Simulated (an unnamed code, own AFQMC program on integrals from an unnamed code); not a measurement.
# C₂H₆GeN (doublet): AFQMC on the coupled-cluster ladder as a free ligand, def2-SVP

Aim: compute C₂H₆GeN (doublet) with auxiliary-field quantum Monte Carlo on the same integrals as coupled cluster, and set the energies side by side.

Method: def2-SVP, frozen cores; program: unnamed code, Gaussian basis, and an in-house AFQMC program on its integrals; all values are calculated.

The runs, in order: 

## (1) The geometry

The geometry is a PBE0/def2-SVP stationary point (not a proven minimum). No spin-orbit coupling is included. The filled d shell of Ge may be among the frozen orbitals whatever the setting's name suggests; the logs give the count.

10 atoms, charge 0, spin multiplicity 2.

Atoms are counted from 1 here; the program's logs count them from 0.

Bond lengths: N1–Ge2 1.861 Å, N1–C3 1.306 Å, Ge2–H5 1.544 Å, Ge2–H6 1.533 Å, Ge2–H7 1.544 Å, C3–C4 1.405 Å, C3–H8 1.106 Å, C4–H9 1.094 Å, C4–H10 1.093 Å. Angles: Ge2–N1–C3 123.7°, N1–Ge2–H5 110.9°, N1–Ge2–H6 106.0°, N1–Ge2–H7 110.9°, H5–Ge2–H6 109.8°, H5–Ge2–H7 109.2°, H6–Ge2–H7 109.8°, N1–C3–C4 128.3°, N1–C3–H8 116.0°, C4–C3–H8 115.7°, C3–C4–H9 121.5°, C3–C4–H10 120.8°, H9–C4–H10 117.7°.

As a file:

```csv
atom,x (Å),y (Å),z (Å)
N1,-0.1242,0.1499,0.4215
Ge2,0.4197,-1.5943,0.0686
C3,-0.2023,1.0837,-0.4884
C4,0.0892,0.9904,-1.8599
H5,-0.5242,-2.2715,-0.9490
H6,0.3587,-2.3364,1.4090
H7,1.8631,-1.6208,-0.4801
H8,-0.5411,2.0765,-0.1370
H9,0.4319,0.0536,-2.3101
H10,-0.0202,1.8584,-2.5149
```

## (2) PBE (unrestricted)

Contents of in.yaml:

```yaml
crystal:
  periodic: [false, false, false]
  atoms:
    - {symbol: N, position_ang: [-0.124182, 0.149913, 0.421478]}
    - {symbol: Ge, position_ang: [0.419748, -1.594346, 0.068641]}
    - {symbol: C, position_ang: [-0.202275, 1.083669, -0.488354]}
    - {symbol: C, position_ang: [0.089220, 0.990429, -1.859850]}
    - {symbol: H, position_ang: [-0.524243, -2.271464, -0.948992]}
    - {symbol: H, position_ang: [0.358739, -2.336373, 1.409013]}
    - {symbol: H, position_ang: [1.863077, -1.620826, -0.480134]}
    - {symbol: H, position_ang: [-0.541108, 2.076531, -0.136982]}
    - {symbol: H, position_ang: [0.431881, 0.053573, -2.310057]}
    - {symbol: H, position_ang: [-0.020156, 1.858394, -2.514864]}
basis:
  gaussian: {orbitals: def2-SVP}
magnetization: {spin_polarized: true, initial_magnetization: 1}
hamiltonian: {xc: {name: PBE}}
output: {orbitals: {seedname: orbitals}}
```

The run is started by

```bash
$ dft run in.yaml --threads 2 --pin off --events-out ev --progress --plain --max-ram 11520MiB --backend cpu
```

Output:

```text
Functional definition: PBE
  name "PBE"
  cite "Perdew, Burke & Ernzerhof, Phys. Rev. Lett. 77, 3865 (1996) doi:10.1103/PhysRevLett.77.3865"
  parent pbe
  parameter kappa = 0.804
  parameter beta = 0.06672455060314922
  exchange = pbe_x(kappa = kappa, mu = beta*pi^2/3)
  correlation = pbe_c(beta = beta)
1187 factors; their error is unknown
mean field evaluation 1: about -60147.3261 eV, gradient 3.9e1 eV
mean field evaluation 2: about -60119.1553 eV, gradient 8.2e1 eV
mean field evaluation 4: about -60154.0158 eV, gradient 1.2e1 eV
mean field evaluation 8: about -60154.7299 eV, gradient 3.0e-1 eV
mean field evaluation 16: about -60154.6623 eV, gradient 4.2e-4 eV
mean field -60154.66228882 eV, -2210.6430648194 hartree, gradient 3.1e-5 eV, S^2 0.762804; 1 other end points of the search recorded, 0 dependent functions left out
reference -60154.66232424 eV, -2210.6430661213 hartree; 29, 28 occupied and 75, 76 virtual orbitals, 1187 factors
Total energy: -60154.66232424 eV, -2210.6430661213 hartree
```

Wall time 2.3 s (2 threads of AMD EPYC 7R13 (Zen 3), shared host); peak memory 0.74 GiB.

From the report: ⟨S²⟩ of the determinant 0.763 (pure doublet: 0.75).

## (3) r2SCAN (unrestricted)

Changes to in.yaml since step 2:

```diff
@@ -16,3 +16,2 @@
 magnetization: {spin_polarized: true, initial_magnetization: 1}
-hamiltonian: {xc: {name: PBE}}
-output: {orbitals: {seedname: orbitals}}
+hamiltonian: {xc: {name: r2SCAN}}
```

The command is unchanged.

Output:

```text
Functional definition: r2SCAN
  name "r2SCAN"
  cite "Furness, Kaplan, Ning, Perdew & Sun, J. Phys. Chem. Lett. 11, 8208 (2020) doi:10.1021/acs.jpclett.0c02405"
  cite "Furness, Kaplan, Ning, Perdew & Sun, J. Phys. Chem. Lett. 11, 9248 (2020) doi:10.1021/acs.jpclett.0c03077"
  parent r2scan
  parameter k0 = 0.174
  parameter k1 = 0.065
  parameter a1 = 4.9479
  exchange = r2scan_x(k0 = k0, k1 = k1, a1 = a1)
  correlation = r2scan_c
1187 factors; their error is unknown
mean field evaluation 1: about -60160.1098 eV, gradient 3.5e1 eV
mean field evaluation 2: about -60146.2183 eV, gradient 6.2e1 eV
mean field evaluation 4: about -60165.6522 eV, gradient 6.5e0 eV
mean field evaluation 8: about -60165.8893 eV, gradient 2.8e-1 eV
mean field evaluation 16: about -60165.8215 eV, gradient 6.0e-4 eV
mean field -60165.82148964 eV, -2211.0531578856 hartree, gradient 7.3e-5 eV, S^2 0.788549; 1 other end points of the search recorded, 0 dependent functions left out
reference -60165.82150109 eV, -2211.0531583064 hartree; 29, 28 occupied and 75, 76 virtual orbitals, 1187 factors
Total energy: -60165.82150109 eV, -2211.0531583064 hartree
```

It took 4.6 s on 2 threads of AMD EPYC 7R13 (Zen 3), shared host; peak memory 0.74 GiB.

From the report: ⟨S²⟩ of the determinant 0.789 (pure doublet: 0.75).

## (4) CCSD(T) on ROHF

Changes to in.yaml since step 3:

```diff
@@ -15,3 +15,3 @@
   gaussian: {orbitals: def2-SVP}
-magnetization: {spin_polarized: true, initial_magnetization: 1}
-hamiltonian: {xc: {name: r2SCAN}}
+magnetization: {spin_polarized: false, initial_magnetization: 1}
+correlation: {method: ccsd_t, electrons: outside_noble_gas, hamiltonian_folder: ham}
```

The run is started by

```bash
$ dft run in.yaml --threads 2 --pin off --events-out ev --progress --plain --max-ram 34560MiB --backend cuda --devices 0, --max-vram 37GiB
```

Output, cut to the lines that bear on the results:

```text
Functional definition: HF
  name "HF"
  cite "Fock, Z. Phys. 61, 126 (1930) doi:10.1007/BF01340294"
  parent pbe
[...]
1059 factors; integrals over basis functions are off by at most 1.5e-3 eV
[...]
mean field -60099.25782263 eV, -2208.6069882417 hartree, gradient 4.0e-6 eV, S^2 0.750000; 2 other end points of the search recorded, 0 dependent functions left out
determinant -60099.25782263 eV, -2208.6069882417 hartree, with singles and doubles -60114.77009510 eV, -2209.1770537401 hartree
determinant -60098.16772261 eV, -2208.5669278049 hartree, with singles and doubles -60113.39824156 eV, -2209.1266390525 hartree
17 core orbitals not correlated: weight in the atoms' cores, before any rotation towards them, 0.998 or more for the frozen orbitals, at most 0.001 for the correlated occupied ones
reference -60099.25782263 eV, -2208.6069882417 hartree; 12, 11 occupied and 75, 76 virtual orbitals, 1059 factors
second order -14.03102887 eV of doubles, -0.11740428 eV of singles
cycle   1  -15.51161243 eV  change    6.6e-4 eV  update   3.5e-3
[...]
cycle   8  -15.51496475 eV  change    2.3e-5 eV  update   1.3e-5
perturbative correction -0.53810042 eV, -0.0197748258 hartree
Total energy: -60115.31088780 eV, -2209.1969275056 hartree
```

It took 9.5 s on 1 × NVIDIA H100 80GB HBM3 with 2 threads of AMD EPYC 7R13 (Zen 3), shared host; peak host memory 0.85 GiB.

From the report: correlation -16.0531 eV; T1 0.030; largest double amplitude 0.08.

This run also writes the integrals to the folder ham.

## (5) PBE0 (unrestricted)

Changes to in.yaml since step 4:

```diff
@@ -15,3 +15,4 @@
   gaussian: {orbitals: def2-SVP}
-magnetization: {spin_polarized: false, initial_magnetization: 1}
-correlation: {method: ccsd_t, electrons: outside_noble_gas, hamiltonian_folder: ham}
+magnetization: {spin_polarized: true, initial_magnetization: 1}
+hamiltonian: {xc: {name: PBE0}}
+output: {orbitals: {seedname: orbitals}}
```

The run is started by

```bash
$ dft run in.yaml --threads 2 --pin off --events-out ev --progress --plain --max-ram 11520MiB --backend cpu
```

Output:

```text
Functional definition: PBE0
  name "PBE0"
  cite "Adamo & Barone, J. Chem. Phys. 110, 6158 (1999) doi:10.1063/1.478522"
  cite "Perdew, Burke & Ernzerhof, Phys. Rev. Lett. 77, 3865 (1996) doi:10.1103/PhysRevLett.77.3865"
  parent pbe
  parameter a = 0.25
  parameter kappa = 0.804
  parameter beta = 0.06672455060314922
  exchange = (1 - a)*pbe_x(kappa = kappa, mu = beta*pi^2/3) + a*exact_x
  correlation = pbe_c(beta = beta)
1059 factors; integrals over basis functions are off by at most 1.5e-3 eV
mean field evaluation 1: about -60152.0849 eV, gradient 3.0e1 eV
mean field evaluation 2: about -60147.2355 eV, gradient 4.4e1 eV
mean field evaluation 4: about -60156.3791 eV, gradient 2.9e0 eV
mean field evaluation 8: about -60156.5773 eV, gradient 4.4e-1 eV
mean field evaluation 16: about -60156.5796 eV, gradient 1.1e-3 eV
mean field -60156.57960761 eV, -2210.7135249854 hartree, gradient 7.3e-5 eV, S^2 0.785935; 2 other end points of the search recorded, 0 dependent functions left out
reference -60156.57963506 eV, -2210.7135259943 hartree; 29, 28 occupied and 75, 76 virtual orbitals, 1059 factors
Total energy: -60156.57963506 eV, -2210.7135259943 hartree
```

Run time: 2.9 s. Hardware: 2 threads of AMD EPYC 7R13 (Zen 3), shared host; peak memory 0.74 GiB.

From the report: ⟨S²⟩ of the determinant 0.786 (pure doublet: 0.75).

## (6) B3LYP (unrestricted)

Changes to in.yaml since step 5:

```diff
@@ -16,3 +16,2 @@
 magnetization: {spin_polarized: true, initial_magnetization: 1}
-hamiltonian: {xc: {name: PBE0}}
-output: {orbitals: {seedname: orbitals}}
+hamiltonian: {xc: {name: B3LYP}}
```

Launched as before.

Output, cut to the lines that bear on the results:

```text
Functional definition: B3LYP
  name "B3LYP"
  cite "Stephens, Devlin, Chabalowski & Frisch, J. Phys. Chem. 98, 11623 (1994) doi:10.1021/j100096a001"
  cite "Becke, Phys. Rev. A 38, 3098 (1988) doi:10.1103/PhysRevA.38.3098"
  cite "Lee, Yang & Parr, Phys. Rev. B 37, 785 (1988) doi:10.1103/PhysRevB.37.785"
  cite "Vosko, Wilk & Nusair, Can. J. Phys. 58, 1200 (1980) doi:10.1139/p80-159"
[...]
1059 factors; integrals over basis functions are off by at most 1.5e-3 eV
[...]
mean field -60169.45520795 eV, -2211.1866945708 hartree, gradient 6.0e-5 eV, S^2 0.776925; 2 other end points of the search recorded, 0 dependent functions left out
reference -60169.45545994 eV, -2211.1867038311 hartree; 29, 28 occupied and 75, 76 virtual orbitals, 1059 factors
Total energy: -60169.45545994 eV, -2211.1867038311 hartree
```

Wall time 2.8 s (2 threads of AMD EPYC 7R13 (Zen 3), shared host); peak memory 0.93 GiB.

From the report: ⟨S²⟩ of the determinant 0.777 (pure doublet: 0.75).

## (7) wB97M-V (unrestricted)

Changes to in.yaml since step 6:

```diff
@@ -16,2 +16,3 @@
 magnetization: {spin_polarized: true, initial_magnetization: 1}
-hamiltonian: {xc: {name: B3LYP}}
+hamiltonian: {xc: {name: wB97M-V}}
+output: {orbitals: {seedname: orbitals}}
```

Same command.

Output, cut to the lines that bear on the results:

```text
Functional definition: wB97M-V
  name "wB97M-V"
  cite "Mardirossian & Head-Gordon, J. Chem. Phys. 144, 214110 (2016) doi:10.1063/1.4952647"
  cite "Becke, J. Chem. Phys. 107, 8554 (1997) doi:10.1063/1.475007"
  cite "Vydrov & Van Voorhis, J. Chem. Phys. 133, 244103 (2010) doi:10.1063/1.3521275"
  # Of w^i u^j: cxij and so on, Table III.
[...]
  gx(w, u) = 1 - cx + cx01*u + cx10*w
  gss(w, u) = css00 + css04*u^4 + css10*w + css20*w^2 + css43*w^4*u^3
  gos(w, u) = cos00 + cos10*w + (cos20 + cos21*u)*w^2 + (cos60 + cos61*u)*w^6
[...]
      + integral(e_c_pw_mod_opposite_spin*gos(b97_w_opposite, b97_u_opposite)) + vv10(b, c)
1059 factors; integrals over basis functions are off by at most 1.5e-3 eV
291 factors; integrals over basis functions are off by at most 1.1e-5 eV
[...]
mean field -60162.90977371 eV, -2210.9461542991 hartree, gradient 4.5e-5 eV, S^2 0.781440; 2 other end points of the search recorded, 0 dependent functions left out
reference -60162.90981623 eV, -2210.9461558614 hartree; 29, 28 occupied and 75, 76 virtual orbitals, 1059 factors
Total energy: -60162.90981623 eV, -2210.9461558614 hartree
```

It took 10 s on 2 threads of AMD EPYC 7R13 (Zen 3), shared host; peak memory 1.2 GiB.

From the report: ⟨S²⟩ of the determinant 0.781 (pure doublet: 0.75).

## (8) B2PLYP (unrestricted)

Changes to in.yaml since step 7:

```diff
@@ -16,3 +16,3 @@
 magnetization: {spin_polarized: true, initial_magnetization: 1}
-hamiltonian: {xc: {name: wB97M-V}}
-output: {orbitals: {seedname: orbitals}}
+hamiltonian: {xc: {name: B2PLYP}}
+correlation: {electrons: outside_noble_gas}
```

Same command.

Output, cut to the lines that bear on the results:

```text
Functional definition: B2PLYP
  name "B2PLYP"
  cite "Grimme, J. Chem. Phys. 124, 034108 (2006) doi:10.1063/1.2148954"
  cite "Becke, Phys. Rev. A 38, 3098 (1988) doi:10.1103/PhysRevA.38.3098"
  cite "Lee, Yang & Parr, Phys. Rev. B 37, 785 (1988) doi:10.1103/PhysRevB.37.785"
[...]
1059 factors; integrals over basis functions are off by at most 1.5e-3 eV
[...]
mean field -60147.95118310 eV, -2210.3964362332 hartree, gradient 7.5e-6 eV, S^2 0.828989; 2 other end points of the search recorded, 0 dependent functions left out
17 core orbitals not correlated: weight in the atoms' cores, before any rotation towards them, 0.997 or more for the frozen orbitals, at most 0.002 for the correlated occupied ones
reference -60147.95134737 eV, -2210.3964422702 hartree; 12, 11 occupied and 75, 76 virtual orbitals, 1059 factors
second order -16.83575312 eV of doubles, -0.00000000 eV of singles
Total energy: -60152.49700071 eV, -2210.5634919493 hartree
```

It took 3.8 s on 2 threads of AMD EPYC 7R13 (Zen 3), shared host; peak memory 1.7 GiB.

From the report: ⟨S²⟩ of the determinant 0.829 (pure doublet: 0.75).

## (9) Phaseless AFQMC, CISD trial on ROHF

It reads the integrals that the CCSD(T) run on this determinant wrote.

The run is started by

```bash
$ afqmc ham --method phaseless --trial cisd --walkers 2000 --populations 20 --least-time 60 --time-step 0.005 --steps-per-block 50 --equilibration-blocks 56 --max-blocks 4000 --target-error 0.00029 --factor-cut 1e-05 --start spin_pure --seed 7795 --release-times 0.21,0.42,0.63,0.9 --release-step 0.03 --release-every 5 --taylor-order 6
```

Output:

```text
orbitals 87  electrons 12 11  factors 769 of 1059
reference energy -2208.60698824 Eh
CCSD correlation -0.57016468 Eh in 15 cycles, weight of the determinant in the CISD state 0.7752
energy of the start -2209.177146 Eh
 block  time / (1/Eh)  mean weight  energy / Eh
     1     0.250  0.9999  -2209.157599
     2     0.500  1.0003  -2209.167292
     3     0.750  0.9998  -2209.177124
     4     1.000  0.9996  -2209.182160
     5     1.250  1.0000  -2209.184805
     6     1.500  1.0002  -2209.187491
     7     1.750  1.0003  -2209.191194
     8     2.000  0.9998  -2209.194526
     9     2.250  0.9995  -2209.196553
    10     2.500  0.9999  -2209.195287
    13     3.250  0.9997  -2209.196746
    17     4.250  1.0000  -2209.197635
    21     5.250  0.9998  -2209.200910
    25     6.250  0.9998  -2209.197357
    29     7.250  1.0002  -2209.198216
    33     8.250  1.0001  -2209.200757
    37     9.250  1.0001  -2209.201214
    41    10.250  0.9996  -2209.195699
    45    11.250  1.0001  -2209.199884
    49    12.250  1.0000  -2209.199741
    53    13.250  1.0003  -2209.201511
    57    14.250  1.0006  -2209.197572
    61    15.250  0.9998  -2209.198146
    65    16.250  1.0002  -2209.202758
    69    17.250  1.0005  -2209.198427
    73    18.250  0.9999  -2209.200408
    77    19.250  1.0003  -2209.200754
    81    20.250  0.9998  -2209.199189
    85    21.250  0.9997  -2209.199493
    89    22.250  1.0009  -2209.198592
    93    23.250  0.9998  -2209.198992
    97    24.250  0.9996  -2209.196727
   101    25.250  1.0002  -2209.199532
   105    26.250  1.0000  -2209.199027
   109    27.250  0.9998  -2209.199478
   113    28.250  0.9999  -2209.197168
   117    29.250  0.9994  -2209.198947
   121    30.250  0.9996  -2209.198915
   125    31.250  0.9995  -2209.195601
   129    32.250  1.0006  -2209.195530
   133    33.250  0.9999  -2209.200518
   137    34.250  1.0005  -2209.201235
   141    35.250  0.9998  -2209.198708
   145    36.250  1.0003  -2209.198106
   149    37.250  0.9998  -2209.199804
   153    38.250  0.9998  -2209.197164
   157    39.250  1.0000  -2209.198689
   161    40.250  1.0002  -2209.201578
   165    41.250  1.0000  -2209.199574
   169    42.250  1.0002  -2209.198531
   173    43.250  1.0007  -2209.201480
   177    44.250  1.0006  -2209.199062
   181    45.250  0.9995  -2209.199037
   185    46.250  0.9993  -2209.197678
   189    47.250  0.9999  -2209.198961
   193    48.250  0.9994  -2209.197537
error from the spread of 20 populations
released: time / (1/Eh)  energy / Eh  error  mean overlap
  0.21  -2209.199377  0.000384  0.9962
  0.42  -2209.198964  0.000296  0.9964
  0.63  -2209.199852  0.000401  0.9912
  0.90  -2209.200311  0.000578  0.9953
energy -2209.199024 +/- 0.000252 Eh
```

Energy -60115.3679 ± 0.0069 eV. Caveats: constraint bias not in the error.

## (10) Phaseless AFQMC, single-determinant trial on ROHF

It reads the integrals that the CCSD(T) run on this determinant wrote.

The run is started by

```bash
$ afqmc ham --method phaseless --trial hf --walkers 2000 --populations 20 --least-time 40 --time-step 0.005 --steps-per-block 20 --equilibration-blocks 224 --max-blocks 4000 --target-error 0.00145 --factor-cut 1e-05 --start spin_pure --seed 3051 --taylor-order 6
```

Output:

```text
orbitals 87  electrons 12 11  factors 769 of 1059
reference energy -2208.60698824 Eh
CCSD correlation -0.57016468 Eh in 15 cycles, weight of the determinant in the CISD state 0.7752
energy of the start -2208.606990 Eh
 block  time / (1/Eh)  mean weight  energy / Eh
     1     0.100  1.0021  -2208.750696
     2     0.200  1.0041  -2208.854073
     3     0.300  1.0037  -2208.927755
     4     0.400  1.0044  -2208.981507
     5     0.500  1.0029  -2209.020207
     6     0.600  1.0028  -2209.050353
     7     0.700  1.0027  -2209.084772
     8     0.800  1.0020  -2209.105898
     9     0.900  1.0018  -2209.119365
    10     1.000  1.0014  -2209.131629
    11     1.100  1.0005  -2209.141946
    21     2.100  0.9993  -2209.184769
    31     3.100  1.0004  -2209.197517
    41     4.100  0.9999  -2209.194543
    51     5.100  1.0004  -2209.203955
    61     6.100  1.0011  -2209.205144
    71     7.100  0.9989  -2209.203077
    81     8.100  1.0002  -2209.207881
    91     9.100  0.9998  -2209.209926
   101    10.100  0.9992  -2209.208858
   111    11.100  0.9997  -2209.193695
   121    12.100  1.0005  -2209.186305
   131    13.100  0.9998  -2209.204926
   141    14.100  1.0007  -2209.207123
   151    15.100  0.9996  -2209.213557
   161    16.100  1.0001  -2209.200396
   171    17.100  1.0002  -2209.202715
   181    18.100  1.0008  -2209.208507
   191    19.100  0.9998  -2209.201979
   201    20.100  1.0003  -2209.202078
   211    21.100  1.0004  -2209.195996
   221    22.100  0.9998  -2209.199220
   231    23.100  1.0002  -2209.204647
   241    24.100  1.0005  -2209.202871
   251    25.100  1.0006  -2209.200985
   261    26.100  1.0000  -2209.195894
   271    27.100  0.9995  -2209.204021
   281    28.100  0.9998  -2209.178496
   291    29.100  1.0004  -2209.195274
   301    30.100  1.0003  -2209.195281
   311    31.100  0.9997  -2209.206532
   321    32.100  0.9993  -2209.203653
   331    33.100  0.9999  -2209.202094
   341    34.100  0.9997  -2209.193343
   351    35.100  1.0000  -2209.205823
   361    36.100  1.0002  -2209.200133
   371    37.100  0.9997  -2209.197214
   381    38.100  1.0004  -2209.199646
   391    39.100  0.9996  -2209.194753
   401    40.100  0.9999  -2209.205357
   411    41.100  0.9995  -2209.209016
   421    42.100  0.9997  -2209.206559
   431    43.100  1.0006  -2209.195642
error from the spread of 20 populations
energy -2209.200017 +/- 0.001416 Eh
```

Energy -60115.3950 ± 0.0385 eV. Caveats: constraint bias not in the error.

## (11) CCSD(T) on UHF

Changes to in.yaml since step 8:

```diff
@@ -16,3 +16,2 @@
 magnetization: {spin_polarized: true, initial_magnetization: 1}
-hamiltonian: {xc: {name: B2PLYP}}
-correlation: {electrons: outside_noble_gas}
+correlation: {method: ccsd_t, electrons: outside_noble_gas, hamiltonian_folder: ham}
```

The run is started by

```bash
$ dft run in.yaml --threads 2 --pin off --events-out ev --progress --plain --max-ram 34560MiB --backend cuda --devices 0, --max-vram 37GiB
```

Output, cut to the lines that bear on the results:

```text
Functional definition: HF
  name "HF"
  cite "Fock, Z. Phys. 61, 126 (1930) doi:10.1007/BF01340294"
  parent pbe
[...]
1059 factors; integrals over basis functions are off by at most 1.5e-3 eV
[...]
mean field -60099.84733759 eV, -2208.6286525166 hartree, gradient 2.3e-6 eV, S^2 0.959249; 1 other end points of the search recorded, 0 dependent functions left out
determinant -60099.84733759 eV, -2208.6286525166 hartree, with singles and doubles -60114.80185498 eV, -2209.1782208944 hartree
determinant -60098.29424089 eV, -2208.5715772659 hartree, with singles and doubles -60113.39617165 eV, -2209.1265629847 hartree
17 core orbitals not correlated: weight in the atoms' cores, before any rotation towards them, 0.997 or more for the frozen orbitals, at most 0.002 for the correlated occupied ones
reference -60099.84733759 eV, -2208.6286525166 hartree; 12, 11 occupied and 75, 76 virtual orbitals, 1059 factors
second order -13.23700246 eV of doubles, -0.00000000 eV of singles
cycle   1  -14.95587611 eV  change   -1.4e-3 eV  update   2.2e-3
[...]
cycle   9  -14.95885762 eV  change    6.9e-6 eV  update   7.0e-6
perturbative correction -0.49648638 eV, -0.0182455379 hartree
Total energy: -60115.30268158 eV, -2209.1966259326 hartree
```

Run time: 6.5 s. Hardware: 1 × NVIDIA H100 80GB HBM3 with 2 threads of AMD EPYC 7R13 (Zen 3), shared host; peak host memory 1.8 GiB.

From the report: ⟨S²⟩ of the determinant 0.959 (pure doublet: 0.75); correlation -15.4553 eV; T1 0.028; largest double amplitude 0.06.

This run also writes the integrals to the folder ham.

(Part 1 of 2 ends here.)
